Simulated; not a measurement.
# Rb: energies, forces and stress near the listed structure, part 2 of 2

How do energy, forces, pressure and gap of Rb change under further strains and shifts, swapped elements, distortions that keep the symmetry, other functionals? Each case is one self-consistent run.

DFT PBE, scalar-relativistic, plane waves, PAW. The steps go on from the part before.

## 7. One element swapped, cell strained: Rb → K, first probe

Against the listed cell: K takes all sites of Rb, and lengths are scaled by 0.954 as a first guess of the size; strain xx, yy, zz, yz, xz, xy = +3.0, +3.0, +3.0, +0.0, +0.0, +0.0 %.

Contents of input.yaml:

```yaml
crystal:
  lattice:
    - [-2.7565286129, 2.7565286129, 2.7565286129]
    - [2.7565286129, -2.7565286129, 2.7565286129]
    - [2.7565286129, 2.7565286129, -2.7565286129]
  atoms:
    - { symbol: K, position: [0.0, 0.0, 0.0] }
basis:
  ecutwfc: 420
kpoints:
  mp_grid: { grid: [6, 6, 6] }
hamiltonian:
  xc: pbe
scf:
  occupations: { method: gaussian, width: 0.1 }
output:
  forces: true
  stress: true
  eigenvalues: true
```

Launch:

```
$ dft run input.yaml --threads 1 --pin off --max-ram 1331MiB --backend cpu --events-out ev --progress --plain --runs-dir out
```

What it wrote (excerpt; [...] marks lines left out):

```text
Warning: RAYON_NUM_THREADS=1 ignored (pool sized by the plan → 1); use --threads N
[...]
Pseudopotentials: kind: paw
Pseudopotential: K, paw, valence charge 9, recommended cutoff 420 eV (normal), K.paw
Functional definition: PBE
[...]
Crystal: 1 atoms, lattice volume = 83.781 Å³
Basis set: ecut = 420 eV, 1601 PW (Γ), exchange–correlation on 64×64×64 points (8 copies of the dense FFT grid, shifted against one another)
Bands: 9, of which v1, the nominal top of the filled ones, is band 5 counted from 1 (4 counted from 0)
Symmetry: 48 space group operations
Space group: Im-3m (ITA 229), of the structure as read, at distance tolerance 4.4e-5 Å
k-points: 16 of 216
[...]
SCF iter   1: F=—  HF=-1537.758823 eV  |F-HF|=—  |Δ(HF+E_count)|=         —  Δρ=3.81e-4  dr2=7.43e-5  ethr=1.77e-3  ⟨swp⟩=5.2  Hψ=1039  notcnv=0
[...]
SCF iter   6: F=-1537.758825 eV  HF=-1537.758825 eV  |F-HF|=8.26e-8  |Δ(HF+E_count)|=   3.00e-7  Δρ=1.15e-5  dr2=9.49e-8  ethr=1.11e-9  ⟨swp⟩=3.5  Hψ=615  notcnv=0
[...]
SCF converged after 6 iterations
Free energy (F): -1537.758825 eV
[...]
E sigma→0 (E₀):  -1537.752630 eV
Entropy (-TS):   -0.012389 eV (-12.389 meV/atom)
Fermi energy:    1.285513 eV
[...]
--- Forces (eV/Å), atoms counted from 1 ---
  atom   1  K     -0.00000000     0.00000000     0.00000000
[...]
--- Stress (GPa, compression-positive) ---
       -0.335746      -0.000000       0.000000
        0.000000      -0.335746       0.000000
        0.000000       0.000000      -0.335746
  P = ⅓ Tr σ = -0.3357 GPa (-3.357 kbar)
--- Band table (eV; the first three rows and the last of 16) ---
  k-point 0: bands = ["-30.9509", "-14.4079", "-14.4079", "-14.4079", "-0.7119", "5.4134", "5.4134", "5.4134", "6.2377"]
[...]
```

Wall time 0.99 s (1 thread of an x86-64 CPU, shared host); peak memory 0.39 GiB.

## 8. One element swapped, cell strained: Rb → K

Edit input.yaml of step 7 so:

```diff
@@ -10,3 +10,3 @@
 kpoints:
-  mp_grid: { grid: [6, 6, 6] }
+  mp_grid: { grid: [12, 12, 12] }
 hamiltonian:
```

Launch:

```
$ dft run input.yaml --threads 1 --pin off --max-ram 1331MiB --backend cpu --events-out ev --progress --plain --runs-dir out
```

What it wrote (excerpt; [...] marks lines left out):

```text
Warning: RAYON_NUM_THREADS=1 ignored (pool sized by the plan → 1); use --threads N
[...]
[... 3 set-up lines as earlier in the session ...]
[...]
Crystal: 1 atoms, lattice volume = 83.781 Å³
Basis set: ecut = 420 eV, 1601 PW (Γ), exchange–correlation on 64×64×64 points (8 copies of the dense FFT grid, shifted against one another)
Bands: 9, of which v1, the nominal top of the filled ones, is band 5 counted from 1 (4 counted from 0)
[... 2 set-up lines as earlier in the session ...]
k-points: 72 of 1728
[...]
SCF iter   1: F=—  HF=-1537.772639 eV  |F-HF|=—  |Δ(HF+E_count)|=         —  Δρ=3.74e-4  dr2=6.67e-5  ethr=1.77e-3  ⟨swp⟩=5.4  Hψ=4775  notcnv=0
[...]
SCF iter   6: F=-1537.772676 eV  HF=-1537.772676 eV  |F-HF|=4.02e-8  |Δ(HF+E_count)|=   2.24e-7  Δρ=9.45e-6  dr2=5.79e-8  ethr=1.11e-9  ⟨swp⟩=3.0  Hψ=2680  notcnv=0
[...]
SCF converged after 6 iterations
Free energy (F): -1537.772676 eV
[...]
E sigma→0 (E₀):  -1537.770120 eV
Entropy (-TS):   -0.005112 eV (-5.112 meV/atom)
Fermi energy:    1.255971 eV
[...]
--- Forces (eV/Å), atoms counted from 1 ---
  atom   1  K     -0.00000000    -0.00000000     0.00000000
[...]
--- Stress (GPa, compression-positive) ---
       -0.358283      -0.000000       0.000000
       -0.000000      -0.358283       0.000000
       -0.000000       0.000000      -0.358283
  P = ⅓ Tr σ = -0.3583 GPa (-3.583 kbar)
--- Band table (eV; the first three rows and the last of 72) ---
  k-point 0: bands = ["-30.9508", "-14.4079", "-14.4079", "-14.4079", "-0.7120", "5.4136", "5.4136", "5.4136", "6.2371"]
[...]
```

Wall time 5.1 s (1 thread of an x86-64 CPU, shared host); peak memory 0.45 GiB.

## 9. A distortion of lower symmetry

The change: strain xx, yy, zz, yz, xz, xy = -3.7, -3.7, -3.7, -2.0, -2.0, -2.0 %.

Contents of input.yaml:

```yaml
crystal:
  lattice:
    - [-2.81565264, 2.70341264, 2.70341264]
    - [2.70341264, -2.81565264, 2.70341264]
    - [2.70341264, 2.70341264, -2.81565264]
  atoms:
    - { symbol: Rb, position: [0.0, 0.0, 0.0] }
basis:
  ecutwfc: 420
kpoints:
  mp_grid: { grid: [12, 12, 12] }
hamiltonian:
  xc: pbe
scf:
  occupations: { method: gaussian, width: 0.1 }
output:
  forces: true
  stress: true
  eigenvalues: true
  populations: true
```

Launch:

```
$ dft run input.yaml --threads 1 --pin off --max-ram 1331MiB --backend cpu --events-out ev --progress --plain --runs-dir out
```

What it wrote (excerpt; [...] marks lines left out):

```text
Warning: RAYON_NUM_THREADS=1 ignored (pool sized by the plan → 1); use --threads N
[...]
[... 3 set-up lines as earlier in the session ...]
[...]
Crystal: 1 atoms, lattice volume = 78.927 Å³
Basis set: ecut = 420 eV, 1523 PW (Γ), exchange–correlation on 64×64×64 points (8 copies of the dense FFT grid, shifted against one another)
Bands: 9, of which v1, the nominal top of the filled ones, is band 5 counted from 1 (4 counted from 0)
Symmetry: 12 space group operations
Space group: R-3m (ITA 166), of the structure as read, at distance tolerance 4.3e-5 Å
k-points: 189 of 1728
[...]
SCF iter   1: F=—  HF=-3267.329121 eV  |F-HF|=—  |Δ(HF+E_count)|=         —  Δρ=1.87e-4  dr2=3.17e-5  ethr=1.77e-3  ⟨swp⟩=7.1  Hψ=14361  notcnv=0
[...]
SCF iter   6: F=-3267.329737 eV  HF=-3267.329737 eV  |F-HF|=1.18e-10  |Δ(HF+E_count)|=   4.45e-9  Δρ=2.23e-6  dr2=4.54e-9  ethr=4.04e-10  ⟨swp⟩=4.4  Hψ=8547  notcnv=0
[...]
SCF converged after 6 iterations
Free energy (F): -3267.329737 eV
[...]
E sigma→0 (E₀):  -3267.327165 eV
Entropy (-TS):   -0.005143 eV (-5.143 meV/atom)
Fermi energy:    2.583188 eV
[...]
--- Forces (eV/Å), atoms counted from 1 ---
  atom   1  Rb     0.00000000    -0.00000000    -0.00000000
[...]
--- Stress (GPa, compression-positive) ---
        0.531325       0.102721       0.102721
        0.102721       0.531325       0.102721
        0.102721       0.102721       0.531325
  P = ⅓ Tr σ = 0.5313 GPa (5.313 kbar)
--- Band table (eV; the first three rows and the last of 189) ---
  k-point 0: bands = ["-26.2606", "-10.2880", "-10.2880", "-10.2740", "0.4186", "6.1850", "6.4287", "6.4287", "7.5014"]
[...]
--- Löwdin populations: 1 site ---
  site symbol       q [e]
     0     Rb      8.9758
  spilling = 0.002694 (of n_electrons = 9.000000)
```

It took 13 s on 1 thread of an x86-64 CPU, shared host; peak memory 0.51 GiB.

Per atom:

```
atom  Löwdin electrons
 Rb1              8.98
```

## 10. A distortion that keeps the symmetry

The change: strain xx, yy, zz, yz, xz, xy = +0.6, +0.6, +0.6, +0.0, +0.0, +0.0 %.

Contents of input.yaml:

```yaml
crystal:
  lattice:
    - [-2.82390228, 2.82390228, 2.82390228]
    - [2.82390228, -2.82390228, 2.82390228]
    - [2.82390228, 2.82390228, -2.82390228]
  atoms:
    - { symbol: Rb, position: [0.0, 0.0, 0.0] }
basis:
  ecutwfc: 420
kpoints:
  mp_grid: { grid: [10, 10, 10] }
hamiltonian:
  xc: pbe
scf:
  occupations: { method: gaussian, width: 0.1 }
output:
  forces: true
  stress: true
  eigenvalues: true
  populations: true
```

Launch:

```
$ dft run input.yaml --threads 1 --pin off --max-ram 1331MiB --backend cpu --events-out ev --progress --plain --runs-dir out
```

What it wrote (excerpt; [...] marks lines left out):

```text
Warning: RAYON_NUM_THREADS=1 ignored (pool sized by the plan → 1); use --threads N
[...]
[... 3 set-up lines as earlier in the session ...]
[...]
Crystal: 1 atoms, lattice volume = 90.076 Å³
Basis set: ecut = 420 eV, 1745 PW (Γ), exchange–correlation on 72×72×72 points (8 copies of the dense FFT grid, shifted against one another)
Bands: 9, of which v1, the nominal top of the filled ones, is band 5 counted from 1 (4 counted from 0)
[... 1 set-up line as earlier in the session ...]
Space group: Im-3m (ITA 229), of the structure as read, at distance tolerance 4.5e-5 Å
k-points: 47 of 1000
[...]
SCF iter   1: F=—  HF=-3267.348391 eV  |F-HF|=—  |Δ(HF+E_count)|=         —  Δρ=1.30e-4  dr2=8.84e-6  ethr=1.77e-3  ⟨swp⟩=7.2  Hψ=3539  notcnv=0
[...]
SCF iter   6: F=-3267.349085 eV  HF=-3267.349085 eV  |F-HF|=5.56e-10  |Δ(HF+E_count)|=   1.48e-9  Δρ=3.33e-6  dr2=1.23e-8  ethr=4.50e-10  ⟨swp⟩=4.4  Hψ=1876  notcnv=0
[...]
SCF converged after 6 iterations
Free energy (F): -3267.349085 eV
[...]
E sigma→0 (E₀):  -3267.345978 eV
Entropy (-TS):   -0.006213 eV (-6.213 meV/atom)
Fermi energy:    1.988538 eV
[...]
--- Forces (eV/Å), atoms counted from 1 ---
  atom   1  Rb     0.00000000    -0.00000000    -0.00000000
[...]
--- Stress (GPa, compression-positive) ---
        0.038052       0.000000       0.000000
        0.000000       0.038052       0.000000
       -0.000000      -0.000000       0.038052
  P = ⅓ Tr σ = 0.0381 GPa (0.381 kbar)
--- Band table (eV; the first three rows and the last of 47) ---
  k-point 0: bands = ["-26.9109", "-10.9523", "-10.9523", "-10.9523", "0.0001", "5.6731", "5.6731", "5.6731", "6.6125"]
[...]
--- Löwdin populations: 1 site ---
  site symbol       q [e]
     0     Rb      8.9743
  spilling = 0.002860 (of n_electrons = 9.000000)
```

It took 4 s on 1 thread of an x86-64 CPU, shared host; peak memory 0.43 GiB.

Per atom:

```
atom  Löwdin electrons
 Rb1              8.97
```

## 11. All points side by side

This closing draws on all 2 parts.

| step | case | energy (meV/atom) | pressure (GPa) | largest force (eV/Å) | gap on the mesh (eV) |
| --- | --- | --- | --- | --- | --- |
| 2 | a distortion that keeps the symmetry | +0.0 | 0.3 | 0.00 | 0.00 |
| 3 | functional and cell changed: r2SCAN | n/a | -0.1 | 0.00 | 0.00 |
| 4 | a change within the space group | +11.2 | 0.5 | 0.00 | 0.00 |
| 6 | substitution of an element, cell strained: Rb → Na | n/a | -1.3 | 0.00 | 0.00 |
| 8 | one element swapped, cell strained: Rb → K | n/a | -0.4 | 0.00 | 0.00 |
| 9 | a distortion of lower symmetry | +11.8* | 0.5 | 0.00 | 0.00 |
| 10 | a distortion that keeps the symmetry | -7.0 | 0.0 | 0.00 | 0.00 |

Energies are counted from step 2, with the smearing taken to zero; a star marks another k mesh, which can shift energies by itself, so starred rows don't rank against the others. Other atoms or functionals have another zero of energy (n/a). A gap of 0.00 means none on the mesh at this level.

The distorted cells of the listed formula and level show no gap on the mesh.
